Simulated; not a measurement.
# LaFeSi (P4/nmm): magnetic orders compared, part 4 of 4

Aim: at the geometry relaxed with parallel moments, start LaFeSi (P4/nmm) in several magnetic orders and compare their energies.

DFT LDA, scalar-relativistic, plane waves, PAW. The steps go on from the part before.

### 5 No spin polarisation

File input.yaml:

```yaml
crystal:
  lattice:
    - [4.0109660953, 0.0, 0.0]
    - [0.0, 4.0109660953, 0.0]
    - [0.0, 0.0, 6.9433995172]
  atoms:
    - { symbol: La, position: [0.5, 0.0, 0.685667369] }
    - { symbol: La, position: [0.0, 0.5, 0.314332631] }
    - { symbol: Fe, position: [0.0, 0.0, 0.0] }
    - { symbol: Fe, position: [0.5, 0.5, 0.0] }
    - { symbol: Si, position: [0.5, 0.0, 0.1566519935] }
    - { symbol: Si, position: [0.0, 0.5, 0.8433480065] }
basis:
  ecutwfc: 420
  ecutrho_ratio: 4
kpoints:
  mp_grid: { grid: [10, 10, 6] }
hamiltonian:
  xc: lda
scf:
  occupations: { method: gaussian, width: 0.05 }
output:
  forces: true
  stress: true
  eigenvalues: true
```

Run with:

```console
> dft run input.yaml --threads 4 --pin off --max-ram 10240MiB --backend cpu --events-out ev --progress --plain --runs-dir out
```

Standard output:

```text
Warning: RAYON_NUM_THREADS=4 ignored (pool sized by the plan → 4); use --threads N
Engine: dft, x86_64-unknown-linux-gnu
Pseudopotentials: kind: paw
Pseudopotential: La, paw, valence charge 11, recommended cutoff 420 eV (normal), La.paw
Pseudopotential: Fe, paw, valence charge 16, recommended cutoff 420 eV (normal), Fe.paw
Pseudopotential: Si, paw, valence charge 4, recommended cutoff 420 eV (normal), Si.paw
Functional definition: SPW92
  exchange = slater_x
  correlation = pw_c
Crystal: 6 atoms, lattice volume = 111.704 Å³
Basis set: ecut = 420 eV, 2159 PW (Γ)
Bands: 38, of which v1, the nominal top of the filled ones, is band 31 counted from 1 (30 counted from 0)
Symmetry: 16 space group operations
Space group: P4/nmm (ITA 129), of the structure as read, at distance tolerance 4.8e-5 Å
k-points: 84 of 600
Non-local potential: La, projectors of the file, l = 0: 3, l = 1: 2, l = 2: 2, l = 3: 3
Non-local potential: Fe, projectors of the file, l = 0: 3, l = 1: 2, l = 2: 3, l = 3: 1
Non-local potential: Si, projectors of the file, l = 0: 2, l = 1: 2, l = 2: 2
PAW form: soft (Blöchl's): semilocal exchange-correlation on the pseudo side does not see the compensation charge
PAW frozen core: La, regenerated for the run's functional, and the local potential with it (the file was generated under x = pbe(κ = 0.804, μ = 0.2195149727645171), c = pbe(β = 0.06672455060314922))
PAW frozen core: Fe, regenerated for the run's functional, and the local potential with it (the file was generated under x = pbe(κ = 0.804, μ = 0.2195149727645171), c = pbe(β = 0.06672455060314922))
PAW frozen core: Si, regenerated for the run's functional, and the local potential with it (the file was generated under x = pbe(κ = 0.804, μ = 0.2195149727645171), c = pbe(β = 0.06672455060314922))
PAW one-centre angular grid: La, 590 points (default); XC on 64 Gauss nodes
PAW one-centre angular grid: Fe, 590 points (default); XC on 64 Gauss nodes
PAW one-centre angular grid: Si, 110 points (default); XC on 64 Gauss nodes
Initial density: superposition of atomic densities (neutral atoms: chi_scale 0, normalization atom), corrected by the library's trained network
Initial wavefunctions: pseudopotential atomic-orbital guess
Functional: x = slater, c = lda
SCF iter   1: F=—  HF=-22213.497285 eV  |F-HF|=—  |Δ(HF+E_count)|=         —  Δρ=7.95e-3  dr2=7.88e-2  ethr=1.77e-3  ⟨swp⟩=7.1  Hψ=14547  notcnv=0
preconditioner: auto → Kerker (q_TF=auto, 2.473 Å⁻¹)  [metal: Δε(μ)=0.003 eV  Ē_g=7.786 eV  σ=0.050 eV  W_gap=0.03  n_scr=36 (ndim 8)  ℏωp=22.8 eV  f_vac=0.000  D(μ)=7.59/eV (n_scr^D=82)]
SCF iter   2: F=—  HF=-22213.489195 eV  |F-HF|=—  |Δ(HF+E_count)|=   8.09e-3  Δρ=3.68e-3  dr2=1.64e-2  ethr=1.27e-4  ⟨swp⟩=2.6  Hψ=6410  notcnv=0  defer=172
SCF iter   3: F=—  HF=-22213.486257 eV  |F-HF|=—  |Δ(HF+E_count)|=   2.94e-3  Δρ=1.22e-3  dr2=2.31e-3  ethr=2.65e-5  ⟨swp⟩=3.0  Hψ=5676  notcnv=0  defer=172
SCF iter   4: F=—  HF=-22213.486015 eV  |F-HF|=—  |Δ(HF+E_count)|=   2.42e-4  Δρ=2.78e-4  dr2=1.75e-4  ethr=3.72e-6  ⟨swp⟩=2.0  Hψ=3784  notcnv=0  defer=172
SCF iter   5: F=—  HF=-22213.485993 eV  |F-HF|=—  |Δ(HF+E_count)|=   2.23e-5  Δρ=1.05e-4  dr2=2.14e-5  ethr=2.83e-7  ⟨swp⟩=2.3  Hψ=4898  notcnv=0  defer=172
SCF iter   6: F=—  HF=-22213.485987 eV  |F-HF|=—  |Δ(HF+E_count)|=   5.74e-6  Δρ=3.31e-5  dr2=7.28e-7  ethr=3.45e-8  ⟨swp⟩=2.3  Hψ=4486  notcnv=0  defer=172
SCF iter   7: F=-22213.485987 eV  HF=-22213.485987 eV  |F-HF|=3.18e-8  |Δ(HF+E_count)|=   1.71e-7  Δρ=8.50e-6  dr2=7.12e-8  ethr=1.61e-10  ⟨swp⟩=14.9  Hψ=18055  notcnv=0
SCF 1 converged in 7 iterations: F = -22213.485987 eV  dr2 = 7.12e-8
SCF converged after 7 iterations
Free energy (F): -22213.485987 eV
Harris-Foulkes:  -22213.485987 eV  (|F-HF|=3.18e-8)
Internal energy: -22213.476430 eV  (E = F + TS)
E sigma→0 (E₀):  -22213.481209 eV
Entropy (-TS):   -0.009556 eV (-1.593 meV/atom)
Fermi energy:    13.311670 eV
--- Per-component energies (eV) ---
  E_band       = -538.501627
  E_kinetic    = 1196.060502
  E_local      = -8479.215282  (includes V_loc(G=0)·N_el)
  E_nonlocal   = 690.625103
  E_hartree    = 3747.442712
  E_xc         = -630.771094
  E_vxc        = -705.470549  (∫ρ·V_xc dr)
  E_paw        = -14070.053614  (= ΣΔE_a)
  E_vpaw       = -735.389598  (= ΣTr[D̂ρ^β])
  E_aug_tail   = 0.001682  (compensation charges beyond the density's cutoff)
  E_ewald      = -4669.183605
  E_core_change = 1.617165  (= ΣΔE_core)
  E_smearing   = -0.009556  (= −TS)
  E_closure    = 0.000000  (closes the sum)
  Σ components = -22213.485987   (vs F -22213.485987, Δ=0.00e0)
--- Forces (eV/Å), atoms counted from 1 ---
  atom   1  La     0.00000000     0.00000000    -0.00155006
  atom   2  La     0.00000000     0.00000000     0.00155006
  atom   3  Fe     0.00000000     0.00000000     0.00000000
  atom   4  Fe     0.00000000     0.00000000     0.00000000
  atom   5  Si     0.00000000     0.00000000     0.00031715
  atom   6  Si     0.00000000     0.00000000    -0.00031715
  max |Σ_I F_I| component: 5.42e-20 eV/Å
--- Stress (GPa, compression-positive) ---
       -0.013904       0.000000       0.000000
        0.000000      -0.013904       0.000000
        0.000000       0.000000      -0.006040
  P = ⅓ Tr σ = -0.0113 GPa (-0.113 kbar)
--- Band table (eV; the first three rows and the last of 84) ---
  k-point 0: bands = ["-72.2761", "-72.2641", "-38.8823", "-38.8823", "-38.8151", "-38.8151", "-38.6130", "-38.5977", "-18.7429", "-18.6280", "-2.9374", "-2.4345", "-2.4345", "-2.3104", "-2.1826", "-2.1826", "4.0171", "5.8035", "9.3377", "10.4140", "10.6434", "10.6434", "10.7809", "11.1144", "11.4503", "11.4503", "12.9315", "12.9315", "13.1504", "13.3760", "13.4657", "13.8795", "13.9174", "14.0351", "15.2862", "15.2886", "15.2886", "15.5499"]
[... 3 lines left out ...]
```

Wall time 5.8 s (4 threads of Intel Xeon at 2.70GHz, shared host); peak memory 0.65 GiB.

Read off: volume 18.617 Å³/atom, pressure -0.01 GPa, a metal on this mesh.

### 6 The orders side by side

Orders of one name are numbered as they were run above.

| order | above the lowest (meV/atom) | largest moment (μB) | pressure (GPa) | gap on the mesh (eV) | order kept |
| --- | --- | --- | --- | --- | --- |
| ferromagnetic | 0.0 | 0.00 | 0.0 | 0.00 | no |
| antiferromagnetic, in the cell as typed | 0.0 | 0.00 | 0.0 | 0.00 | no |
| antiferromagnetic, propagation vector (0, 0, 1/2) | 0.0 | 0.00 | 0.0 | 0.00 | no |
| no spin polarisation | 0.0 | 0.00 | 0.0 | 0.00 | yes |

The first row is the run of the earlier session that started with parallel moments (-3702.2469 eV/atom). A larger cell is measured against the parallel state in that same cell where that was run, so that mesh errors cancel.

The work goes on in this order: no spin polarisation, the lowest.

### 7 Seeking zero pressure in the chosen order

Changes to input.yaml since step 5:

```diff
@@ -25 +25,5 @@
   eigenvalues: true
+relax:
+  f_tol: 0.01
+  max_steps: 30
+  cell: { stress_tol: 0.05 }
```

Run with:

```console
> dft run input.yaml --threads 4 --pin off --max-ram 10240MiB --backend cpu --events-out ev --progress --plain --runs-dir out
```

Standard output:

```text
Warning: RAYON_NUM_THREADS=4 ignored (pool sized by the plan → 4); use --threads N
Engine: dft, x86_64-unknown-linux-gnu
Pseudopotentials: kind: paw
Pseudopotential: La, paw, valence charge 11, recommended cutoff 420 eV (normal), La.paw
Pseudopotential: Fe, paw, valence charge 16, recommended cutoff 420 eV (normal), Fe.paw
Pseudopotential: Si, paw, valence charge 4, recommended cutoff 420 eV (normal), Si.paw
Functional definition: SPW92
  exchange = slater_x
  correlation = pw_c
Crystal: 6 atoms, lattice volume = 111.704 Å³
Basis set: ecut = 420 eV, 2159 PW (Γ)
Bands: 38, of which v1, the nominal top of the filled ones, is band 31 counted from 1 (30 counted from 0)
Symmetry: 16 space group operations
Space group: P4/nmm (ITA 129), of the structure as read, at distance tolerance 4.8e-5 Å
k-points: 84 of 600
Non-local potential: La, projectors of the file, l = 0: 3, l = 1: 2, l = 2: 2, l = 3: 3
Non-local potential: Fe, projectors of the file, l = 0: 3, l = 1: 2, l = 2: 3, l = 3: 1
Non-local potential: Si, projectors of the file, l = 0: 2, l = 1: 2, l = 2: 2
PAW form: soft (Blöchl's): semilocal exchange-correlation on the pseudo side does not see the compensation charge
PAW frozen core: La, regenerated for the run's functional, and the local potential with it (the file was generated under x = pbe(κ = 0.804, μ = 0.2195149727645171), c = pbe(β = 0.06672455060314922))
PAW frozen core: Fe, regenerated for the run's functional, and the local potential with it (the file was generated under x = pbe(κ = 0.804, μ = 0.2195149727645171), c = pbe(β = 0.06672455060314922))
PAW frozen core: Si, regenerated for the run's functional, and the local potential with it (the file was generated under x = pbe(κ = 0.804, μ = 0.2195149727645171), c = pbe(β = 0.06672455060314922))
PAW one-centre angular grid: La, 590 points (default); XC on 64 Gauss nodes
PAW one-centre angular grid: Fe, 590 points (default); XC on 64 Gauss nodes
PAW one-centre angular grid: Si, 110 points (default); XC on 64 Gauss nodes
Initial density: superposition of atomic densities (neutral atoms: chi_scale 0, normalization atom), corrected by the library's trained network
Initial wavefunctions: pseudopotential atomic-orbital guess
Functional: x = slater, c = lda
SCF iter   1: F=—  HF=-22213.497284 eV  |F-HF|=—  |Δ(HF+E_count)|=         —  Δρ=7.95e-3  dr2=7.88e-2  ethr=1.77e-3  ⟨swp⟩=7.0  Hψ=14546  notcnv=0
preconditioner: auto → Kerker (q_TF=auto, 2.473 Å⁻¹)  [metal: Δε(μ)=0.003 eV  Ē_g=7.786 eV  σ=0.050 eV  W_gap=0.03  n_scr=36 (ndim 8)  ℏωp=22.8 eV  f_vac=0.000  D(μ)=7.59/eV (n_scr^D=82)]
SCF iter   2: F=—  HF=-22213.489195 eV  |F-HF|=—  |Δ(HF+E_count)|=   8.09e-3  Δρ=3.68e-3  dr2=1.64e-2  ethr=1.27e-4  ⟨swp⟩=2.6  Hψ=6410  notcnv=0  defer=172
SCF iter   3: F=—  HF=-22213.486257 eV  |F-HF|=—  |Δ(HF+E_count)|=   2.94e-3  Δρ=1.22e-3  dr2=2.31e-3  ethr=2.65e-5  ⟨swp⟩=3.0  Hψ=5676  notcnv=0  defer=172
SCF iter   4: F=—  HF=-22213.486015 eV  |F-HF|=—  |Δ(HF+E_count)|=   2.41e-4  Δρ=2.77e-4  dr2=1.75e-4  ethr=3.72e-6  ⟨swp⟩=2.0  Hψ=3768  notcnv=0  defer=172
SCF iter   5: F=—  HF=-22213.485993 eV  |F-HF|=—  |Δ(HF+E_count)|=   2.26e-5  Δρ=1.05e-4  dr2=2.14e-5  ethr=2.83e-7  ⟨swp⟩=2.3  Hψ=4917  notcnv=0  defer=172
SCF iter   6: F=—  HF=-22213.485987 eV  |F-HF|=—  |Δ(HF+E_count)|=   5.88e-6  Δρ=3.31e-5  dr2=7.31e-7  ethr=3.45e-8  ⟨swp⟩=2.3  Hψ=4476  notcnv=0  defer=172
SCF iter   7: F=-22213.485987 eV  HF=-22213.485987 eV  |F-HF|=3.17e-8  |Δ(HF+E_count)|=   1.72e-7  Δρ=8.50e-6  dr2=7.12e-8  ethr=1.61e-10  ⟨swp⟩=14.9  Hψ=18066  notcnv=0
SCF 1 converged in 7 iterations: F = -22213.485987 eV  dr2 = 7.12e-8
relax step   1: F+E_penalty+E_count = -22213.48598664 eV  Δ(F+E_penalty+E_count) = +0.000e0 eV  max|allowed force component| = 1.550e-3 eV/Å  Δτ_max = 0.0000 Å  P = -0.011 GPa  Ω = 111.704 Å³  (7 SCF iters, dr2 threshold 1.00e-7 eV, accepted)
Initial density: handed on by an earlier stage of this run
Initial wavefunctions: pseudopotential atomic-orbital guess (no wavefunctions were taken with the density)
iter 1 solved again at ethr=6.74e-7 eV; its pass at ethr=3.10e-3 eV (dr2=4.18e-4 eV) is discarded
SCF iter   1: F=—  HF=-22213.485987 eV  |F-HF|=—  |Δ(HF+E_count)|=         —  Δρ=8.25e-6  dr2=6.57e-8  ethr=6.74e-7  ⟨swp⟩=3.6  Hψ=23508  notcnv=0
eigensolver tolerance schedule: the retry pair's looser diagonalisation over-reported the residual by 6360.37 of it (diagonalisation noise at an unbounded share of the residual, at the tolerance the schedule requests for it); recorded, not acted on — ethr = c·dr2/N_el stays at c = 1.0e-1
preconditioner: auto → Kerker (q_TF=auto, 2.473 Å⁻¹)  [metal: Δε(μ)=0.003 eV  Ē_g=7.803 eV  σ=0.050 eV  W_gap=0.04  n_scr=36 (ndim 8)  ℏωp=22.8 eV  f_vac=0.000  D(μ)=7.64/eV (n_scr^D=82)]
SCF iter   2: F=—  HF=-22213.485987 eV  |F-HF|=—  |Δ(HF+E_count)|=   5.94e-7  Δρ=4.22e-6  dr2=3.52e-8  ethr=1.06e-10  ⟨swp⟩=3.5  Hψ=7863  notcnv=0
SCF iter   3: F=—  HF=-22213.485987 eV  |F-HF|=—  |Δ(HF+E_count)|=  4.69e-10  Δρ=1.77e-6  dr2=6.93e-9  ethr=5.68e-11  ⟨swp⟩=1.6  Hψ=4053  notcnv=0
SCF iter   4: F=—  HF=-22213.485987 eV  |F-HF|=—  |Δ(HF+E_count)|=  3.09e-10  Δρ=5.78e-7  dr2=3.12e-10  ethr=1.12e-11  ⟨swp⟩=2.2  Hψ=4411  notcnv=0
iter 5 did not close the SCF: its close was put off for the readings that it lacked (scf_convergence_deferred on its scf_iter line)
SCF iter   5: F=-22213.485987 eV  HF=-22213.485987 eV  |F-HF|=1.82e-11  |Δ(HF+E_count)|=  4.00e-11  Δρ=1.35e-7  dr2=2.71e-11  ethr=1.00e-12  ⟨swp⟩=2.0  Hψ=5135  notcnv=0
SCF iter   6: F=-22213.485987 eV  HF=-22213.485987 eV  |F-HF|=7.28e-12  |Δ(HF+E_count)|=  3.64e-12  Δρ=7.02e-8  dr2=5.59e-12  ethr=1.00e-12  ⟨swp⟩=6.1  Hψ=13339  notcnv=0
SCF 2 converged in 6 iterations: F = -22213.485987 eV  dr2 = 5.59e-12
relax step   2: F+E_penalty+E_count = -22213.48598667 eV  Δ(F+E_penalty+E_count) = -2.618e-8 eV  max|allowed force component| = 1.364e-3 eV/Å  Δτ_max = 0.0000 Å  P = -0.011 GPa  Ω = 111.704 Å³  stress off target by 1.39e-2 GPa  SCF on the basis re-selected at this cell (its energy is not comparable with the rows above)  (6 SCF iters)
basis re-selected at this cell: Δ(F+E_penalty+E_count) = -2.618e-8 eV, ΔP = -0.000 GPa vs the last step (what re-selecting the basis moved, of the pressure what is left beyond the Pulay correction that the steps carried, after the strain that the cell walked since its last selection, with what the two solves' SCF thresholds leave and, on support functions, any second-order correction that the steps lacked; it is no measure of the basis error at this ecutwfc). This SCF's stress stands 1.39e-2 GPa from its target on what of the cell is left free (relax.cell.stress_tol is 5.00e-2 GPa) and its largest allowed force component is 1.36e-3 eV/Å (relax.f_tol is 1.00e-2 eV/Å): within both
SCF converged after 6 iterations
Free energy (F): -22213.485987 eV
Harris-Foulkes:  -22213.485987 eV  (|F-HF|=7.28e-12)
Internal energy: -22213.476430 eV  (E = F + TS)
E sigma→0 (E₀):  -22213.481209 eV
Entropy (-TS):   -0.009556 eV (-1.593 meV/atom)
Fermi energy:    13.311671 eV
--- Per-component energies (eV) ---
  E_band       = -538.501806
  E_kinetic    = 1196.060885
  E_local      = -8479.213506  (includes V_loc(G=0)·N_el)
  E_nonlocal   = 690.622342
  E_hartree    = 3747.442572
  E_xc         = -630.771593
  E_vxc        = -705.471205  (∫ρ·V_xc dr)
  E_paw        = -14070.052374  (= ΣΔE_a)
  E_vpaw       = -735.386926  (= ΣTr[D̂ρ^β])
  E_aug_tail   = 0.001682  (compensation charges beyond the density's cutoff)
  E_ewald      = -4669.183605
  E_core_change = 1.617165  (= ΣΔE_core)
  E_smearing   = -0.009556  (= −TS)
  E_closure    = 0.000000  (closes the sum)
  Σ components = -22213.485987   (vs F -22213.485987, Δ=0.00e0)
--- Forces (eV/Å), atoms counted from 1 ---
  atom   1  La     0.00000000     0.00000000    -0.00136403
  atom   2  La     0.00000000     0.00000000     0.00136403
  atom   3  Fe     0.00000000     0.00000000     0.00000000
  atom   4  Fe     0.00000000     0.00000000     0.00000000
  atom   5  Si    -0.00000000     0.00000000     0.00027893
  atom   6  Si     0.00000000     0.00000000    -0.00027893
  max |Σ_I F_I| component: 0.00e0 eV/Å
--- Stress (GPa, compression-positive) ---
       -0.013873       0.000000       0.000000
        0.000000      -0.013873       0.000000
        0.000000       0.000000      -0.006411
  P = ⅓ Tr σ = -0.0114 GPa (-0.114 kbar)
--- Band table (eV; the first three rows and the last of 84) ---
  k-point 0: bands = ["-72.2761", "-72.2641", "-38.8822", "-38.8822", "-38.8151", "-38.8151", "-38.6130", "-38.5978", "-18.7429", "-18.6280", "-2.9374", "-2.4345", "-2.4345", "-2.3103", "-2.1826", "-2.1826", "4.0170", "5.8035", "9.3377", "10.4140", "10.6433", "10.6433", "10.7809", "11.1144", "11.4503", "11.4503", "12.9315", "12.9315", "13.1504", "13.3760", "13.4657", "13.8796", "13.9174", "14.0351", "15.2862", "15.2887", "15.2887", "15.5499"]
[... 3 lines left out ...]
--- Relaxed structure (1 steps of the walk, 1 accepted, 1 SCFs on fresh bases) ---
  F+E_penalty+E_count = -22213.48598667 eV   max|allowed force component| = 1.364e-3 eV/Å   (the final SCF, on the basis selected at the relaxed cell)
  cell:  # Å, volume = 111.7044 Å³
    - [4.0109660953, 0.0, 0.0]
    - [0.0, 4.0109660953, 0.0]
    - [0.0, 0.0, 6.9433995172]
  atoms:
    - { symbol: La, position: [0.5, 0.0, 0.6856673689999999] }
    - { symbol: La, position: [0.0, 0.5, 0.3143326309999999] }
    - { symbol: Fe, position: [0.0, 0.0, 0.0] }
    - { symbol: Fe, position: [0.5, 0.5, 0.0] }
    - { symbol: Si, position: [0.5, 0.0, 0.1566519935] }
    - { symbol: Si, position: [0.0, 0.5, 0.8433480064999999] }
```

It took 12 s on 4 threads of Intel Xeon at 2.70GHz, shared host; peak memory 0.68 GiB.

Relaxation path:

| step | energy from step 1 (meV/atom) | largest force component (eV/Å) | pressure (GPa) | volume (Å³/atom) |
| --- | --- | --- | --- | --- |
| 1 | 0.0 | 0.002 | -0.01 | 18.617 |
| 2 | 0.0 | 0.001 | -0.01 | 18.617 |

Step 1 is the start. Step 2 repeats the geometry before it on a plane-wave basis chosen anew for the final cell, which leaves the energy as it was. The run keeps the 16 symmetry operations that it found, so it can't reach a distortion that breaks them.

Read off: volume 18.617 Å³/atom, pressure -0.01 GPa, no gap.

### 8 Summary of results

The summary covers parts 1 to 4.

| quantity | value |
| --- | --- |
| orders tried | 4 |
| lowest | no spin polarisation |
| largest moment there | 0.00 μB |
| volume in the chosen order | 18.62 Å³/atom at -0.01 GPa |

In words: Of the orders that kept their pattern, the lowest is: no spin polarisation. Where the order wasn't kept, moments died or turned during the run, so that row belongs to another state than the one started. Only these orders were tried, at zero temperature; the one found in experiment may not be among them. A run loses the moments it was seeded with; other starts can end magnetic.
